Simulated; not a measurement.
Molecular dynamics of Na$_{3}$IO

The input (input.yaml):

```yaml
accuracy: low
crystal:
  lattice:
    - [6.691675, 0.0, 0.0]
    - [-3.345838, 5.795161, 0.0]
    - [0.0, 0.0, 16.307932]
  atoms:
    - { symbol: Na, position: [0.82975033, 0.63415057, 0.42603164] }
    - { symbol: Na, position: [0.80831223, 0.66328008, 0.05950062] }
    - { symbol: Na, position: [0.49056032, 0.48389116, 0.2417533] }
    - { symbol: Na, position: [0.36355677, 0.2257023, 0.06916437] }
    - { symbol: Na, position: [0.27651688, 0.09466117, 0.40545871] }
    - { symbol: Na, position: [0.98902228, 0.51083171, 0.24481823] }
    - { symbol: Na, position: [0.57591818, 0.09025512, 0.24797561] }
    - { symbol: Na, position: [0.12028295, 0.80459178, 0.5883463] }
    - { symbol: Na, position: [0.19395001, 0.84818563, 0.92557778] }
    - { symbol: Na, position: [0.7789515, 0.09603839, 0.40587462] }
    - { symbol: Na, position: [0.86437152, 0.21346507, 0.07640524] }
    - { symbol: Na, position: [0.43530027, 0.9235088, 0.73083524] }
    - { symbol: Na, position: [0.06729693, 0.53173378, 0.74495701] }
    - { symbol: Na, position: [0.65562183, 0.75271118, 0.57047571] }
    - { symbol: Na, position: [0.70394395, 0.89452477, 0.89346412] }
    - { symbol: Na, position: [0.43617296, 0.50248953, 0.74850141] }
    - { symbol: Na, position: [0.16033633, 0.32736741, 0.56469564] }
    - { symbol: Na, position: [0.14979109, 0.36276948, 0.92661368] }
    - { symbol: I, position: [0.67283704, 0.35599982, 0.63627296] }
    - { symbol: I, position: [-0.01452147, -0.00623019, 0.72214983] }
    - { symbol: I, position: [0.69359318, 0.34380781, 0.91595861] }
    - { symbol: I, position: [0.02769768, 0.04790288, 0.22788063] }
    - { symbol: I, position: [0.33022419, 0.67220571, 0.11987563] }
    - { symbol: I, position: [0.31078471, 0.5991384, 0.40625028] }
    - { symbol: O, position: [0.63485486, 0.31350304, 0.36142787] }
    - { symbol: O, position: [-0.03728304, -0.04570626, 0.49275788] }
    - { symbol: O, position: [0.04579234, 0.0417175, -0.01906425] }
    - { symbol: O, position: [0.66434334, 0.3302657, 0.14637497] }
    - { symbol: O, position: [0.32723025, 0.67010577, 0.84034249] }
    - { symbol: O, position: [0.34572972, 0.64564156, 0.63914513] }
basis:
  ecutwfc: 420.0
kpoints:
  mp_grid: { grid: [2, 2, 1] }
hamiltonian:
  xc: lda
scf:
  occupations: { method: fermi_dirac, width: 0.05 }
  lower_state_search: "off"
md:
  timestep: 1
  n_steps: 400
  ensemble: nve
  temperature: 1440.0
  initial_velocities: maxwell_boltzmann
  seed: 770240
```

Run as:

```bash
$ dft run input.yaml --threads 4 --pin off --max-ram 10240MiB --backend cpu --events-out ev --progress --plain --runs-dir out
```

It goes on from the last frame of an earlier run, with new velocities.

Output, in part (step lines):

```
md step     0: t =     0.00 fs  T =  1440.0 K  F+E_penalty+E_count = -73886.46343680 eV  E_kin = 5.397898 eV  conserved = -73881.06553924 eV  (11 SCF iters)
md step     1: t =     1.00 fs  T =  1443.0 K  F+E_penalty+E_count = -73886.47449962 eV  E_kin = 5.408956 eV  conserved = -73881.06554333 eV  (9 SCF iters)
md step     2: t =     2.00 fs  T =  1444.0 K  F+E_penalty+E_count = -73886.47835835 eV  E_kin = 5.412818 eV  conserved = -73881.06554077 eV  (9 SCF iters)
md step     3: t =     3.00 fs  T =  1443.1 K  F+E_penalty+E_count = -73886.47505802 eV  E_kin = 5.409526 eV  conserved = -73881.06553197 eV  (9 SCF iters)
md step     4: t =     4.00 fs  T =  1440.4 K  F+E_penalty+E_count = -73886.46474998 eV  E_kin = 5.399233 eV  conserved = -73881.06551741 eV  (9 SCF iters)
md step     5: t =     5.00 fs  T =  1435.8 K  F+E_penalty+E_count = -73886.44768273 eV  E_kin = 5.382186 eV  conserved = -73881.06549642 eV  (4 SCF iters)
md step     6: t =     6.00 fs  T =  1429.5 K  F+E_penalty+E_count = -73886.42419080 eV  E_kin = 5.358720 eV  conserved = -73881.06547076 eV  (2 SCF iters)
md step     7: t =     7.00 fs  T =  1421.7 K  F+E_penalty+E_count = -73886.39468142 eV  E_kin = 5.329238 eV  conserved = -73881.06544318 eV  (4 SCF iters)
[... lines left out ...]
md step   400: t =   400.00 fs  T =  1124.1 K  F+E_penalty+E_count = -73885.27908102 eV  E_kin = 4.213891 eV  conserved = -73881.06519000 eV  (9 SCF iters)
```

The steps, from the saved trajectory:

```csv
time (fs),T (K),potential energy less start (eV),conserved less start (meV/atom)
0,1440,0.000,0.00
13,1348,0.345,0.01
26,1107,1.250,0.01
39,1001,1.646,0.02
52,1063,1.413,0.01
65,1094,1.296,0.00
78,942,1.866,0.02
91,825,2.306,0.02
104,870,2.138,0.02
117,1019,1.580,0.01
130,1132,1.155,0.01
143,1073,1.377,0.02
156,1100,1.275,0.01
169,1144,1.109,0.02
182,1209,0.868,0.01
195,1213,0.850,0.01
208,1048,1.469,0.02
221,917,1.959,0.02
234,925,1.931,0.02
247,1025,1.555,0.01
260,1116,1.215,0.01
273,1110,1.236,0.01
286,1006,1.628,0.03
299,1068,1.395,0.01
312,1137,1.137,0.01
325,1067,1.398,0.02
338,1045,1.480,0.00
351,1007,1.623,0.02
364,1009,1.618,0.02
377,1064,1.408,0.01
390,1050,1.464,0.02
```

All steps were run. The conserved energy stayed within 0.034 meV per atom of its start (net change 0.012 meV per atom), so the integration is sound. A run of 0.4 ps of so small a system gives no equilibrium averages. Limits of this set-up: coarse k mesh, low accuracy level.

Mean squared displacements from the first frame to the last, about the centre of mass: Na 0.27 Å², I 0.49 Å², O 0.11 Å².

Last frame:

```xyz
30
Lattice="6.6917 0.0000 0.0000 -3.3458 5.7952 0.0000 0.0000 0.0000 16.3079" Properties=species:S:1:pos:R:3
Na 3.245 3.914 6.905
Na 3.962 4.009 1.126
Na 1.989 2.712 4.146
Na 2.158 0.647 1.314
Na 1.588 0.845 6.769
Na 4.735 3.044 4.083
Na 3.132 0.117 3.888
Na -1.899 5.009 9.678
Na -1.501 4.974 14.794
Na 4.860 1.178 6.682
Na 5.433 1.026 1.473
Na 0.167 5.205 12.321
Na -1.572 2.954 11.851
Na 1.565 4.669 9.576
Na 1.627 4.951 14.919
Na 1.231 2.385 12.538
Na -0.059 1.694 9.665
Na 0.254 1.885 15.165
I 3.207 2.196 9.798
I -0.101 -0.372 12.659
I 3.349 1.760 14.230
I -0.278 0.391 3.936
I 0.072 3.598 1.514
I 0.271 4.247 6.762
O 3.243 2.095 5.729
O -0.153 -0.158 8.330
O 0.009 0.086 -0.063
O 3.677 1.826 2.395
O 0.065 3.513 13.847
O 0.071 3.756 10.563
```

The run took 17 min on 4 threads of Intel(R) Xeon(R) Platinum 8488C (Sapphire Rapids) (shared host), peak memory 2.3 GiB.
